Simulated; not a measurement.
# Ag: alloying with Au, part 3 of 4

Do Ag and Au mix on the Ag sites of Ag? Both end members and a few ordered cells of 6 atoms are relaxed.

DFT PBE, scalar-relativistic, plane waves, PAW.

## Step 9: 1 of 6 sites taken by Au (atoms 1)

Contents of input.yaml:

```yaml
crystal:
  lattice:
    - [0.0, 3.3029042308, -3.3029042308]
    - [3.3029042308, -3.3029042308, 0.0]
    - [-3.3029042308, -3.3029042308, -3.3029042308]
  atoms:
    - { symbol: Au, position: [0.6666666667, 0.3333333333, 0.8333333333] }
    - { symbol: Ag, position: [0.3333333333, 0.6666666667, 0.6666666667] }
    - { symbol: Ag, position: [0.0, 0.0, 0.5] }
    - { symbol: Ag, position: [0.6666666667, 0.3333333333, 0.3333333333] }
    - { symbol: Ag, position: [0.3333333333, 0.6666666667, 0.1666666667] }
    - { symbol: Ag, position: [0.0, 0.0, 0.0] }
basis:
  ecutwfc: 420
kpoints:
  mp_grid: { grid: [12, 12, 6] }
hamiltonian:
  xc: pbe
scf:
  occupations: { method: gaussian, width: 0.1 }
output:
  forces: true
  stress: true
  eigenvalues: true
relax:
  adjacent_minimum: "off"
  f_tol: 0.015
  max_steps: 60
  cell: { stress_tol: 0.15 }
```

Command:

```bash
> dft run input.yaml --threads 1 --pin off --max-ram 2560MiB --backend cpu --events-out ev --progress --plain --runs-dir out
```

Standard output, cut to the lines that bear on the results:

```text
Warning: RAYON_NUM_THREADS=1 ignored (pool sized by the plan → 1); use --threads N
[...]
Pseudopotentials: kind: paw
Pseudopotential: Au, paw, valence charge 19, recommended cutoff 420 eV (normal), Au.paw
Pseudopotential: Ag, paw, valence charge 19, recommended cutoff 420 eV (normal), Ag.paw
Functional definition: PBE
[...]
Crystal: 6 atoms, lattice volume = 108.096 Å³
[...]
    - [-3.3029042308, -3.3029042308, -3.3029042308]
  atoms:
    - { symbol: Au, position: [0.6666666666666665, 0.33333333333333326, 0.8333333333333333] }
    - { symbol: Ag, position: [0.3333333333333333, 0.6666666666666666, 0.6666666666833333] }
    - { symbol: Ag, position: [0.0, 0.0, 0.4999999999833334] }
    - { symbol: Ag, position: [0.6666666666666666, 0.3333333333333333, 0.3333333333333333] }
    - { symbol: Ag, position: [0.3333333333333333, 0.6666666666666666, 0.16666666668333333] }
    - { symbol: Ag, position: [0.0, 0.0, -1.6666656480849675e-11] }
```

Wall time 83 s (1 thread of Arm Neoverse V2, shared host); peak memory 0.73 GiB.

Step by step:

| step | energy from step 1 (eV/cell) | largest force component (eV/Å) | pressure (GPa) | volume (Å³) |
| --- | --- | --- | --- | --- |
| 1 | 0.0000 | 0.0097 | -0.12 | 108.10 |
| 2 | 0.0000 | 0.0097 | -0.12 | 108.10 |

Step 1 is the start. Step 2 repeats the geometry before it on a plane-wave basis chosen anew for that cell, so its energy need not be comparable with the rows above.

|  | before | after | change |
| --- | --- | --- | --- |
| a (Å) | 4.671 | 4.671 | 0.0 % |
| b (Å) | 4.671 | 4.671 | 0.0 % |
| c (Å) | 5.721 | 5.721 | 0.0 % |
| volume (Å³/atom) | 18.02 | 18.02 | 0.0 % |
| shortest distance (Å) | 2.860 | 2.860 | 0.0 % |
| space group (0.01 Å) | P-3m1 | P-3m1 | same |

The run keeps the 12 symmetry operations of the start, so it could not have lowered the symmetry.

## Step 10: x = 0.833: Au on atoms 1 3 4 5 6

Contents of input.yaml:

```yaml
crystal:
  lattice:
    - [0.0, 3.3017274048, -3.3017274048]
    - [3.3017274048, -3.3017274048, 0.0]
    - [-3.3017274048, -3.3017274048, -3.3017274048]
  atoms:
    - { symbol: Au, position: [0.6666666667, 0.3333333333, 0.8333333333] }
    - { symbol: Ag, position: [0.3333333333, 0.6666666667, 0.6666666667] }
    - { symbol: Au, position: [0.0, 0.0, 0.5] }
    - { symbol: Au, position: [0.6666666667, 0.3333333333, 0.3333333333] }
    - { symbol: Au, position: [0.3333333333, 0.6666666667, 0.1666666667] }
    - { symbol: Au, position: [0.0, 0.0, 0.0] }
basis:
  ecutwfc: 420
kpoints:
  mp_grid: { grid: [12, 12, 6] }
hamiltonian:
  xc: pbe
scf:
  occupations: { method: gaussian, width: 0.1 }
output:
  forces: true
  stress: true
  eigenvalues: true
relax:
  adjacent_minimum: "off"
  f_tol: 0.015
  max_steps: 60
  cell: { stress_tol: 0.15 }
```

Command:

```bash
> dft run input.yaml --threads 1 --pin off --max-ram 2560MiB --backend cpu --events-out ev --progress --plain --runs-dir out
```

Standard output:

```text
Warning: RAYON_NUM_THREADS=1 ignored (pool sized by the plan → 1); use --threads N
Engine: dft, aarch64-unknown-linux-gnu
Pseudopotentials: kind: paw
Pseudopotential: Au, paw, valence charge 19, recommended cutoff 420 eV (normal), Au.paw
Pseudopotential: Ag, paw, valence charge 19, recommended cutoff 420 eV (normal), Ag.paw
Functional definition: PBE
  parameter kappa = 0.804
  parameter beta = 0.06672455060314922
  exchange = pbe_x(kappa = kappa, mu = beta*pi^2/3)
  correlation = pbe_c(beta = beta)
Crystal: 6 atoms, lattice volume = 107.980 Å³
Basis set: ecut = 420 eV, 2149 PW (Γ), exchange–correlation on 64×64×80 points (8 copies of the dense FFT grid, shifted against one another)
Bands: 69, of which v1, the nominal top of the filled ones, is band 57 counted from 1 (56 counted from 0)
Symmetry: 12 space group operations
Space group: P-3m1 (ITA 164), of the structure as read, at distance tolerance 4.8e-5 Å
k-points: 100 of 864
Non-local potential: Au, projectors of the file, l = 0: 3, l = 1: 2, l = 2: 2, l = 3: 1
Non-local potential: Ag, projectors of the file, l = 0: 3, l = 1: 2, l = 2: 2, l = 3: 1
PAW form: soft (Blöchl's): semilocal exchange-correlation on the pseudo side does not see the compensation charge
PAW one-centre angular grid: Au, 590 points (default); XC on 64 Gauss nodes
PAW one-centre angular grid: Ag, 590 points (default); XC on 64 Gauss nodes
Initial density: superposition of atomic densities (neutral atoms: chi_scale 0, normalization atom), corrected by the library's trained network
Initial wavefunctions: pseudopotential atomic-orbital guess
Functional: x = pbe(κ = 0.804, μ = 0.2195149727645171), c = pbe(β = 0.06672455060314922)
SCF iter   1: F=—  HF=-73337.190303 eV  |F-HF|=—  |Δ(HF+E_count)|=         —  Δρ=2.27e-3  dr2=2.69e-3  ethr=1.77e-3  ⟨swp⟩=5.2  Hψ=21603  notcnv=0  defer=172
preconditioner: auto → Kerker (q_TF=auto, 2.753 Å⁻¹)  [metal: Δε(μ)=0.009 eV  Ē_g=10.319 eV  σ=0.100 eV  W_gap=0.05  n_scr=40 (ndim 8)  ℏωp=29.0 eV  f_vac=0.000  D(μ)=2.38/eV (n_scr^D=20)]
SCF iter   2: F=—  HF=-73337.194107 eV  |F-HF|=—  |Δ(HF+E_count)|=   3.80e-3  Δρ=1.14e-3  dr2=4.39e-4  ethr=2.36e-6  ⟨swp⟩=3.1  Hψ=16068  notcnv=0  defer=224
SCF iter   3: F=—  HF=-73337.194428 eV  |F-HF|=—  |Δ(HF+E_count)|=   3.21e-4  Δρ=3.00e-4  dr2=3.23e-5  ethr=3.85e-7  ⟨swp⟩=2.0  Hψ=9552  notcnv=0  defer=224
SCF iter   4: F=—  HF=-73337.194456 eV  |F-HF|=—  |Δ(HF+E_count)|=   2.80e-5  Δρ=4.18e-5  dr2=2.19e-6  ethr=2.83e-8  ⟨swp⟩=2.0  Hψ=9745  notcnv=0  defer=224
SCF iter   5: F=—  HF=-73337.194456 eV  |F-HF|=—  |Δ(HF+E_count)|=   7.62e-8  Δρ=1.71e-5  dr2=3.39e-7  ethr=1.93e-9  ⟨swp⟩=2.1  Hψ=8685  notcnv=0  defer=224
SCF iter   6: F=-73337.194456 eV  HF=-73337.194456 eV  |F-HF|=6.01e-8  |Δ(HF+E_count)|=   5.19e-8  Δρ=5.27e-6  dr2=7.25e-8  ethr=8.77e-11  ⟨swp⟩=9.3  Hψ=31201  notcnv=0
SCF 1 converged in 6 iterations: F = -73337.194456 eV  dr2 = 7.25e-8
relax step   1: F+E_penalty+E_count = -73337.19445608 eV  Δ(F+E_penalty+E_count) = +0.000e0 eV  max|allowed force component| = 4.644e-2 eV/Å  Δτ_max = 0.0000 Å  P = -0.026 GPa  Ω = 107.980 Å³  (6 SCF iters, dr2 threshold 1.00e-7 eV, accepted)
[... 13 lines left out ...]
relax step   2: F+E_penalty+E_count = -73337.19758096 eV  Δ(F+E_penalty+E_count) = -3.125e-3 eV  max|allowed force component| = 4.975e-2 eV/Å  Δτ_max = 0.0294 Å  P = +0.086 GPa  Ω = 107.908 Å³  energy of the carried Pulay correction = +2.544e-5 eV  (6 SCF iters, dr2 threshold 6.00e-7 eV, accepted)
[... 19 lines left out ...]
relax step   4: F+E_penalty+E_count = -73337.19880911 eV  Δ(F+E_penalty+E_count) = -1.971e-4 eV  max|allowed force component| = 2.753e-3 eV/Å  Δτ_max = 0.0025 Å  P = +0.089 GPa  Ω = 107.911 Å³  energy of the carried Pulay correction = +2.449e-5 eV  (5 SCF iters, dr2 threshold 1.02e-7 eV, accepted)
[... 9 lines left out ...]
relax step   5: F+E_penalty+E_count = -73337.19877265 eV  Δ(F+E_penalty+E_count) = +3.646e-5 eV  max|allowed force component| = 2.789e-3 eV/Å  Δτ_max = 0.0000 Å  P = +0.089 GPa  Ω = 107.911 Å³  stress off target by 9.00e-2 GPa  SCF on the basis re-selected at this cell (its energy is not comparable with the rows above)  (5 SCF iters)
[... 1 line left out ...]
SCF converged after 5 iterations
Free energy (F): -73337.198773 eV
Harris-Foulkes:  -73337.198773 eV  (|F-HF|=2.47e-10)
Internal energy: -73337.187067 eV  (E = F + TS)
E sigma→0 (E₀):  -73337.192920 eV
Entropy (-TS):   -0.011706 eV (-1.951 meV/atom)
Fermi energy:    18.703265 eV
--- Per-component energies (eV) ---
  E_band       = -1405.498159
  E_kinetic    = 3547.859915
  E_local      = -11194.350732  (includes V_loc(G=0)·N_el)
  E_nonlocal   = 451.239818
  E_hartree    = 4809.037704
  E_xc         = -1323.253993
  E_vxc        = -1608.771924  (∫ρ·V_xc dr)
  E_paw        = -52435.641266  (= ΣΔE_a)
  E_vpaw       = -2219.559340  (= ΣTr[D̂ρ^β])
  E_aug_tail   = 0.007561  (compensation charges beyond the density's cutoff)
  E_ewald      = -17192.086076
  E_smearing   = -0.011706  (= −TS)
  E_closure    = 0.000000  (closes the sum)
  Σ components = -73337.198773   (vs F -73337.198773, Δ=0.00e0)
--- Forces (eV/Å), atoms counted from 1 ---
  atom   1  Au     0.00278902     0.00278902     0.00278902
  atom   2  Ag     0.00000000     0.00000000     0.00000000
  atom   3  Au    -0.00278902    -0.00278902    -0.00278902
  atom   4  Au    -0.00238564    -0.00238564    -0.00238564
  atom   5  Au     0.00000000     0.00000000     0.00000000
  atom   6  Au     0.00238564     0.00238564     0.00238564
  max |Σ_I F_I| component: 4.77e-18 eV/Å
--- Stress (GPa, compression-positive) ---
        0.089318      -0.000641      -0.000641
       -0.000641       0.089318      -0.000641
       -0.000641      -0.000641       0.089318
  P = ⅓ Tr σ = 0.0893 GPa (0.893 kbar)
--- Band table (eV; the first three rows and the last of 100) ---
[... 4 lines left out ...]
--- Relaxed structure (4 steps of the walk, 4 accepted, 1 SCFs on fresh bases) ---
  F+E_penalty+E_count = -73337.19877265 eV   max|allowed force component| = 2.789e-3 eV/Å   (the final SCF, on the basis selected at the relaxed cell)
  cell:  # Å, volume = 107.9111 Å³
    - [1.734723475976807e-18, 3.3135661064851583, -3.3135661064851583]
    - [3.3135661064851583, -3.3135661064851583, 0.0]
    - [-3.276073701699078, -3.276073701699078, -3.2760737016990786]
  atoms:
    - { symbol: Au, position: [0.6666666666666665, 0.3333333333333332, 0.8366080224158214] }
    - { symbol: Ag, position: [0.3333333333333332, 0.6666666666666665, 0.6666666666666665] }
    - { symbol: Au, position: [0.0, -2.7755575615628914e-17, 0.4967253109175117] }
    - { symbol: Au, position: [0.6666666666666664, 0.3333333333333332, 0.3375487654977039] }
    - { symbol: Au, position: [0.33333333333333326, 0.6666666666666665, 0.1666666666666666] }
    - { symbol: Au, position: [0.0, 0.0, -0.004215432164370639] }
```

Wall time 3.3 min (1 thread of Arm Neoverse V2, shared host); peak memory 0.74 GiB.

The steps of the relaxation:

```
step  E - E(step 1) (eV/cell)  largest force component (eV/Å)  pressure (GPa)  volume (Å³)
   1                   0.0000                          0.0464           -0.03       107.98
   2                  -0.0031                          0.0498            0.09       107.91
   3                  -0.0042                          0.0077           -0.19       108.15
   4                  -0.0044                          0.0028            0.09       107.91
   5                  -0.0043                          0.0028            0.09       107.91
```

Step 1 is the start. Step 5 repeats the geometry before it on a plane-wave basis chosen anew for that cell, so its energy need not be comparable with the rows above.

|  | before | after | change |
| --- | --- | --- | --- |
| a (Å) | 4.669 | 4.686 | +0.4 % |
| b (Å) | 4.669 | 4.686 | +0.4 % |
| c (Å) | 5.719 | 5.674 | -0.8 % |
| volume (Å³/atom) | 18.00 | 17.99 | -0.1 % |
| shortest distance (Å) | 2.859 | 2.832 | -1.0 % |
| space group (0.01 Å) | P-3m1 | P-3m1 | same |

The run keeps the 12 symmetry operations of the start, so it could not have lowered the symmetry.

## Step 11: Variant: ecutwfc 400 eV, accuracy medium

Contents of input.yaml:

```yaml
crystal:
  lattice:
    - [0.0, 3.3135661065, -3.3135661065]
    - [3.3135661065, -3.3135661065, 0.0]
    - [-3.2760737017, -3.2760737017, -3.2760737017]
  atoms:
    - { symbol: Au, position: [0.6666666667, 0.3333333333, 0.8366080224] }
    - { symbol: Ag, position: [0.3333333333, 0.6666666667, 0.6666666667] }
    - { symbol: Au, position: [0.0, 0.0, 0.4967253109] }
    - { symbol: Au, position: [0.6666666667, 0.3333333333, 0.3375487655] }
    - { symbol: Au, position: [0.3333333333, 0.6666666667, 0.1666666667] }
    - { symbol: Au, position: [0.0, 0.0, -0.0042154322] }
basis:
  ecutwfc: "400 eV"
kpoints:
  mp_grid: { grid: [12, 12, 6] }
hamiltonian:
  xc: pbe
scf:
  occupations: { method: gaussian, width: 0.1 }
output:
  forces: true
  eigenvalues: true
  stress: true
accuracy: medium
```

Command:

```bash
> dft run input.yaml --threads 1 --pin off --max-ram 2560MiB --backend cpu --events-out ev --progress --plain --runs-dir out
```

Standard output, cut to the lines that bear on the results:

```text
Warning: basis.ecutwfc = 400 eV is below the records' recommended 420 eV, and the density's cutoff is lower with it unless basis.ecutrho_ratio is high enough to keep the records' density cutoff: compare with a run at a higher cutoff
Warning: RAYON_NUM_THREADS=1 ignored (pool sized by the plan → 1); use --threads N
[...]
Pseudopotentials: kind: paw
Pseudopotential: Au, paw, valence charge 19, recommended cutoff 420 eV (normal), Au.paw
Pseudopotential: Ag, paw, valence charge 19, recommended cutoff 420 eV (normal), Ag.paw
Functional definition: PBE
[...]
--- Forces (eV/Å), atoms counted from 1 ---
  atom   1  Au     0.00279965     0.00279965     0.00279965
  atom   2  Ag     0.00000000     0.00000000     0.00000000
  atom   3  Au    -0.00279965    -0.00279965    -0.00279965
  atom   4  Au    -0.00234108    -0.00234108    -0.00234108
  atom   5  Au     0.00000000     0.00000000     0.00000000
  atom   6  Au     0.00234108     0.00234108     0.00234108
[...]
--- Stress (GPa, compression-positive) ---
        0.094032      -0.000459      -0.000459
       -0.000459       0.094032      -0.000459
       -0.000459      -0.000459       0.094032
  P = ⅓ Tr σ = 0.0940 GPa (0.940 kbar)
--- Band table (eV; the first three rows and the last of 100) ---
[...]
```

It took 31 s on 1 thread of Arm Neoverse V2, shared host; peak memory 0.68 GiB.

| run | ending | energy change | pressure (GPa) | gap (eV) | force (eV/Å) | cycles | time |
| --- | --- | --- | --- | --- | --- | --- | --- |
| step 10 | converged | 0 | 0.1 | 0.00 | 0.00 | - | 3.3 min |
| variant | converged | +0.4 meV/atom | 0.1 | 0.00 | 0.00 | 6 | 31 s |

Changing the cutoff and accuracy level leaves the energy as it was (+0.4 meV/atom).

[end of part 3 of 4]
